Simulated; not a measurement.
# Si: a line through a two-coordinate scan, part 2 of 2

One line of a two-coordinate grid on Si (I4/mmm, No. 139; 12 atoms in the cell): opening across the cut is varied, at slide along 0 a1 + a2 (5.075 Å) = 0.500.

DFT PBEsol, scalar-relativistic, plane waves, PAW. Earlier steps stand in the parts before.

## Step 7: The run at (0.500, 1.00 Å)

File input.yaml:

```yaml
crystal:
  lattice:
    - [0.0, 0.0, -3.8373624245]
    - [-3.3221878745, -3.3221878745, -1.9186812122]
    - [-12.3347643419, 9.0125764673, -2.8780218183]
  atoms:
    - { symbol: Si, position: [0.8655055015, 0.3591142094, 0.5668498584] }
    - { symbol: Si, position: [0.5211308745, 0.5147395824, 0.2555991125] }
    - { symbol: Si, position: [0.2098801286, 0.2034888365, 0.8781006042] }
    - { symbol: Si, position: [0.5080446401, 0.0740359322, 0.5668498584] }
    - { symbol: Si, position: [0.1636700131, 0.2296613052, 0.2555991125] }
    - { symbol: Si, position: [0.8524192672, -0.0815894407, 0.8781006042] }
    - { symbol: Si, position: [0.2867704639, -0.1834295361, 0.3668590722] }
    - { symbol: Si, position: [0.9423958368, -0.0278041632, 0.0556083264] }
    - { symbol: Si, position: [0.631145091, -0.339054909, 0.6781098181] }
    - { symbol: Si, position: [0.0867796778, -0.3834203222, 0.7668406445] }
    - { symbol: Si, position: [0.7424050507, -0.2277949493, 0.4555898986] }
    - { symbol: Si, position: [0.3980304236, -0.0721695764, 0.1443391528] }
basis:
  ecutwfc: 420
kpoints:
  mp_grid: { grid: [9, 7, 3] }
hamiltonian:
  xc: pbesol
  pseudopotentials: { kind: paw, paw: { folder: soft_1 } }
scf:
  occupations: { method: gaussian, width: 0.03 }
output:
  forces: true
  stress: true
  eigenvalues: true
  write_density: true
  write_potential: true
  elf: true
  volumetric_format: npy
```

Launch:

```sh
$ dft run input.yaml --threads 2 --pin off --max-ram 4096MiB --backend cpu --events-out ev --progress --plain --runs-dir out
```

Standard output, shortened:

```text
Warning: <dir> the record states the generating functional pbe (its physics header spells it `PBE`), which answers neither for hamiltonian.xc's functional nor for the pbesol family's — results may be inconsistent (PPs are generated against a specific XC)
Warning: crystal.symmetry: narrowed to the stabiliser of the k-point mesh — unitary ops 2 → 1; excluded 1 operation that carries a point of the 9×7×3 mesh (shift [0, 0, 0]) off the mesh (the run samples exactly the mesh kpoints.mp_grid names, as under crystal.symmetry.detect: false, and [...]
Warning: RAYON_NUM_THREADS=2 ignored (pool sized by the plan → 2); use --threads N
[...]
Pseudopotentials: kind: paw
Pseudopotential: Si, paw, valence charge 4, recommended cutoff 420 eV (normal), <dir>
Functional definition: PBEsol
[...]
Crystal: 12 atoms, lattice volume = 272.145 Å³
Basis set: ecut = 420 eV, 5339 PW (Γ), exchange–correlation on 54×72×216 points (8 copies of the dense FFT grid, shifted against one another)
Bands: 36, of which v1, the nominal top of the filled ones, is band 24 counted from 1 (23 counted from 0)
Symmetry: 1 space group operations
k-points: 95 of 189 (time reversal used)
[...]
SCF iter   1: F=—  HF=-7455.532904 eV  |F-HF|=—  |Δ(HF+E_count)|=         —  Δρ=4.20e-2  dr2=5.39e0  ethr=3.10e-3  ⟨swp⟩=8.4  Hψ=20627  notcnv=0  defer=29
[...]
SCF iter  10: F=-7454.043367 eV  HF=-7454.043367 eV  |F-HF|=3.70e-9  |Δ(HF+E_count)|=   6.25e-9  Δρ=2.18e-6  dr2=4.20e-8  ethr=2.08e-10  ⟨swp⟩=19.1  Hψ=32951  notcnv=0
[...]
SCF converged after 10 iterations
Free energy (F): -7454.043367 eV
[...]
E sigma→0 (E₀):  -7454.043071 eV
Entropy (-TS):   -0.000592 eV (-0.049 meV/atom)
Fermi energy:    5.202495 eV
[...]
--- Forces (eV/Å), atoms counted from 1 ---
  atom   1  Si     0.00898459     0.01100060     0.02317639
  atom   2  Si    -0.03429513     0.03875111    -0.11056267
  atom   3  Si    -0.42730594     0.69419946     0.57687781
  atom   4  Si    -0.01120676    -0.00826036    -0.02345984
  atom   5  Si    -0.03761302     0.03428905     0.11072391
  atom   6  Si    -0.69313861     0.42865733    -0.57731131
  atom   7  Si     0.00888023    -0.00812899     0.00151715
  atom   8  Si     1.34889341    -1.35028720     0.00147025
[...]
--- Stress (GPa, compression-positive) ---
       -2.164279       2.069492      -0.086746
        2.069492      -2.168411      -0.080981
       -0.086746      -0.080981      -0.969712
  P = ⅓ Tr σ = -1.7675 GPa (-17.675 kbar)
--- Band table (eV; the first three rows and the last of 95) ---
[...]
```

It took 1.7 min on 2 threads of Arm Neoverse N1, shared host; peak memory 0.91 GiB.

Axes a, b and c in the maps are those of this run's conventional cell (a, b, c = 5.075, 30.190, 3.837 Å).

Density in a lattice plane of the grid's cell (edges 30.19 and 3.84 Å, at 0.000 of the third edge), which holds Si.

Ten even steps from ' ' (0.01 e/Å³) to '@' (0.57 e/Å³):
```
--@@--  ::@@==..++##..      ..**..  ::**    ==++
..##++::++%%..  --##==      ..%%..  ::##    ==++
  ++----++**    ::--**..    ..@@..  ::@@    ==**
..%%++..==@@::  ==%%--      ..**..  ::**    ==++
++%%::  ..%%++::==**        ..%%..  ::##    ++++
**==..  ..++**--::==        ..@@..  ::@@    ++**
```
Columns run along the first of these edges and rows up along the second, over one cell in 24 and 6 even steps from the bottom left corner. Atoms in the plane (fractional): Si at (0.18, 0.53), Si at (0.03, 0.03), Si at (0.34, 0.03), Si at (0.38, 0.53), Si at (0.23, 0.03), Si at (0.07, 0.53).

ELF in the same plane.

Ten even steps from ' ' (0.01) to '@' (0.95):
```
**@@++  ==@@++..++@@..      ::**--  ==**..  **++
..@@--..==@@::  ++##++..    ::%%--  ==%%..  **##
  **--::==**    --==**::    ::@@==  ++@@..  %%@@
--@@++..==@@--  **@@==..    ::**--  ==**..  ++++
##%%==  --@@++::==%%        ::%%--  ==%%..  ##**
%%==::  ..++++--==**        ::@@--  ++@@..  @@##
```
Columns run along the first of these edges and rows up along the second, over one cell in 24 and 6 even steps from the bottom left corner. Atoms in the plane (fractional): Si at (0.18, 0.53), Si at (0.03, 0.03), Si at (0.34, 0.03), Si at (0.38, 0.53), Si at (0.23, 0.03), Si at (0.07, 0.53).

Both are smooth fields of the valence electrons: close to the nuclei they are not physical.

The highest ELF values outside the cores: 0.95 on the Si–Si line, 1.1 Å from Si; 0.87 beside Si, off the lines to its neighbours, 1.0 Å from Si.

Energy on the map's scale: 2281 mJ/m².

## Step 8: Point (0.500, 2.20 Å)

File input.yaml:

```yaml
crystal:
  lattice:
    - [0.0, 0.0, -3.8373624245]
    - [-3.3221878745, -3.3221878745, -1.9186812122]
    - [-13.1832924793, 9.8611046048, -2.8780218183]
  atoms:
    - { symbol: Si, position: [0.8863777358, 0.3799864437, 0.5251053898] }
    - { symbol: Si, position: [0.5305424046, 0.5241511125, 0.2367760521] }
    - { symbol: Si, position: [0.2422130669, 0.2358217748, 0.8134347275] }
    - { symbol: Si, position: [0.5289168744, 0.0949081665, 0.5251053898] }
    - { symbol: Si, position: [0.1730815432, 0.2390728353, 0.2367760521] }
    - { symbol: Si, position: [0.8847522055, -0.0492565024, 0.8134347275] }
    - { symbol: Si, position: [0.3002787472, -0.1699212528, 0.3398425055] }
    - { symbol: Si, position: [0.9444434161, -0.0257565839, 0.0515131678] }
    - { symbol: Si, position: [0.6561140784, -0.3140859216, 0.6281718432] }
    - { symbol: Si, position: [0.115015863, -0.355184137, 0.7103682741] }
    - { symbol: Si, position: [0.7591805318, -0.2110194682, 0.4220389364] }
    - { symbol: Si, position: [0.4033452007, -0.0668547993, 0.1337095987] }
basis:
  ecutwfc: 420
kpoints:
  mp_grid: { grid: [9, 7, 3] }
hamiltonian:
  xc: pbesol
  pseudopotentials: { kind: paw, paw: { folder: soft_1 } }
scf:
  occupations: { method: gaussian, width: 0.03 }
output:
  forces: true
  stress: true
  eigenvalues: true
```

Launch:

```sh
$ dft run input.yaml --threads 2 --pin off --max-ram 4096MiB --backend cpu --events-out ev --progress --plain --runs-dir out
```

Standard output, shortened:

```text
Warning: <dir> the record states the generating functional pbe (its physics header spells it `PBE`), which answers neither for hamiltonian.xc's functional nor for the pbesol family's — results may be inconsistent (PPs are generated against a specific XC)
Warning: crystal.symmetry: narrowed to the stabiliser of the k-point mesh — unitary ops 2 → 1; excluded 1 operation that carries a point of the 9×7×3 mesh (shift [0, 0, 0]) off the mesh (the run samples exactly the mesh kpoints.mp_grid names, as under crystal.symmetry.detect: false, and [...]
Warning: RAYON_NUM_THREADS=2 ignored (pool sized by the plan → 2); use --threads N
[...]
[... 3 set-up lines as earlier in the session ...]
[...]
Crystal: 12 atoms, lattice volume = 293.780 Å³
Basis set: ecut = 420 eV, 5779 PW (Γ), exchange–correlation on 54×72×240 points (8 copies of the dense FFT grid, shifted against one another)
Bands: 36, of which v1, the nominal top of the filled ones, is band 24 counted from 1 (23 counted from 0)
[... 1 set-up line as earlier in the session ...]
k-points: 95 of 189 (time reversal used)
[...]
SCF iter   1: F=—  HF=-7454.193891 eV  |F-HF|=—  |Δ(HF+E_count)|=         —  Δρ=4.05e-2  dr2=6.47e0  ethr=3.10e-3  ⟨swp⟩=9.1  Hψ=21892  notcnv=0  defer=37
[...]
SCF iter  11: F=-7452.557184 eV  HF=-7452.557184 eV  |F-HF|=1.57e-8  |Δ(HF+E_count)|=   4.53e-9  Δρ=2.48e-6  dr2=5.08e-8  ethr=2.08e-10  ⟨swp⟩=17.0  Hψ=23841  notcnv=0
[...]
SCF converged after 11 iterations
Free energy (F): -7452.557184 eV
[...]
E sigma→0 (E₀):  -7452.555070 eV
Entropy (-TS):   -0.004227 eV (-0.352 meV/atom)
Fermi energy:    4.277983 eV
[...]
--- Forces (eV/Å), atoms counted from 1 ---
  atom   1  Si     0.03301619     0.08127615     0.01397178
  atom   2  Si    -0.02311364     0.20041982    -0.00695469
  atom   3  Si     0.14808463     0.29956813     0.07928980
  atom   4  Si    -0.08021148    -0.03389524    -0.01403014
  atom   5  Si    -0.19955114     0.02383417     0.00673980
  atom   6  Si    -0.29830629    -0.15141854    -0.07912405
  atom   7  Si     0.00764225    -0.00920179     0.00045007
  atom   8  Si     0.48968244    -0.48682466    -0.00003300
[...]
--- Stress (GPa, compression-positive) ---
       -1.322304      -0.087118       0.139111
       -0.087117      -1.335224       0.136357
        0.139111       0.136357      -0.847757
  P = ⅓ Tr σ = -1.1684 GPa (-11.684 kbar)
--- Band table (eV; the first three rows and the last of 95) ---
[...]
```

It took 88 s on 2 threads of Arm Neoverse N1, shared host; peak memory 0.97 GiB.

Energy on the map's scale: 3602 mJ/m².

## Step 9: Changed: ecutwfc left out

Edit input.yaml of step 8 so:

```diff
@@ -18,4 +18,2 @@
     - { symbol: Si, position: [0.4033452007, -0.0668547993, 0.1337095987] }
-basis:
-  ecutwfc: 420
 kpoints:
@@ -29,3 +27,3 @@
   forces: true
+  eigenvalues: true
   stress: true
-  eigenvalues: true
```

Launch:

```sh
$ dft run input.yaml --threads 2 --pin off --max-ram 4096MiB --backend cpu --events-out ev --progress --plain --runs-dir out
```

Standard output, shortened:

```text
Warning: <dir> the record states the generating functional pbe (its physics header spells it `PBE`), which answers neither for hamiltonian.xc's functional nor for the pbesol family's — results may be inconsistent (PPs are generated against a specific XC)
Warning: crystal.symmetry: narrowed to the stabiliser of the k-point mesh — unitary ops 2 → 1; excluded 1 operation that carries a point of the 9×7×3 mesh (shift [0, 0, 0]) off the mesh (the run samples exactly the mesh kpoints.mp_grid names, as under crystal.symmetry.detect: false, and [...]
Warning: RAYON_NUM_THREADS=2 ignored (pool sized by the plan → 2); use --threads N
[...]
[... 3 set-up lines as earlier in the session ...]
[...]
Crystal: 12 atoms, lattice volume = 293.780 Å³
Basis set: ecut = 420 eV, 5779 PW (Γ), exchange–correlation on 54×72×240 points (8 copies of the dense FFT grid, shifted against one another)
Bands: 36, of which v1, the nominal top of the filled ones, is band 24 counted from 1 (23 counted from 0)
[... 1 set-up line as earlier in the session ...]
k-points: 95 of 189 (time reversal used)
[...]
SCF iter   1: F=—  HF=-7454.193891 eV  |F-HF|=—  |Δ(HF+E_count)|=         —  Δρ=4.05e-2  dr2=6.47e0  ethr=3.10e-3  ⟨swp⟩=9.1  Hψ=21892  notcnv=0  defer=37
[...]
SCF iter  11: F=-7452.557184 eV  HF=-7452.557184 eV  |F-HF|=1.57e-8  |Δ(HF+E_count)|=   4.53e-9  Δρ=2.48e-6  dr2=5.08e-8  ethr=2.08e-10  ⟨swp⟩=17.0  Hψ=23841  notcnv=0
[...]
SCF converged after 11 iterations
Free energy (F): -7452.557184 eV
[...]
E sigma→0 (E₀):  -7452.555070 eV
Entropy (-TS):   -0.004227 eV (-0.352 meV/atom)
Fermi energy:    4.277983 eV
[...]
--- Forces (eV/Å), atoms counted from 1 ---
  atom   1  Si     0.03301619     0.08127615     0.01397178
  atom   2  Si    -0.02311364     0.20041982    -0.00695469
  atom   3  Si     0.14808463     0.29956813     0.07928980
  atom   4  Si    -0.08021148    -0.03389524    -0.01403014
  atom   5  Si    -0.19955114     0.02383417     0.00673980
  atom   6  Si    -0.29830629    -0.15141854    -0.07912405
  atom   7  Si     0.00764225    -0.00920179     0.00045007
  atom   8  Si     0.48968244    -0.48682466    -0.00003300
[...]
--- Stress (GPa, compression-positive) ---
       -1.322304      -0.087118       0.139111
       -0.087117      -1.335224       0.136357
        0.139111       0.136357      -0.847757
  P = ⅓ Tr σ = -1.1684 GPa (-11.684 kbar)
--- Band table (eV; the first three rows and the last of 95) ---
[...]
```

It took 88 s on 2 threads of Arm Neoverse N1, shared host; peak memory 0.97 GiB.

| run | ending | energy change | pressure (GPa) | gap (eV) | force (eV/Å) | cycles | time |
| --- | --- | --- | --- | --- | --- | --- | --- |
| step 8 | converged | 0 | -1.2 | 0.00 | 0.69 | 11 | 88 s |
| variant | converged | 0.0 meV/atom | -1.2 | 0.00 | 0.69 | 11 | 88 s |

The changed keys (ecutwfc) make no visible difference here (energy 0.0 meV/atom).

## Step 10: The line in numbers

What follows sums up all 2 parts.

```
opening across the cut (Å)  step  energy (mJ/m²)  slope (mJ/m² per Å)  pressure (GPa)  largest force on an atom (eV/Å)
                     −0.25     3            5300               −16090             9.3                             17.0
                      0.00     5            2555                −6800             3.8                              7.0
                      0.40     6            1451                   13            −0.3                              0.6
                      1.00     7            2281                 1893            −1.8                              1.9
                      2.20     8            3602                  418            −1.2                              0.7
```

Energies count from the perfect crystal. Slopes come from the forces (and the stress, where the cell changes), not from differences of energies.

| run | outcome |
| --- | --- |
| step 4, run with ecutrho_ratio 4, preconditioner resta, ecutwfc left out (against step 3) | 0.0 meV/atom |
| step 9, run with ecutwfc left out (against step 8) | 0.0 meV/atom |

The lowest point computed on the line is at 0.40 Å, 1451 mJ/m² from the zero. The highest point computed, at −0.25 Å, lies 3850 mJ/m² above the lowest. This is one cut through a surface in two coordinates; the map's lowest point lies off it. The gap on the mesh closes on part of the grid. Where forces pass 15 eV/Å atoms stand far too close, the PAW spheres overlap strongly and those numbers are rough.
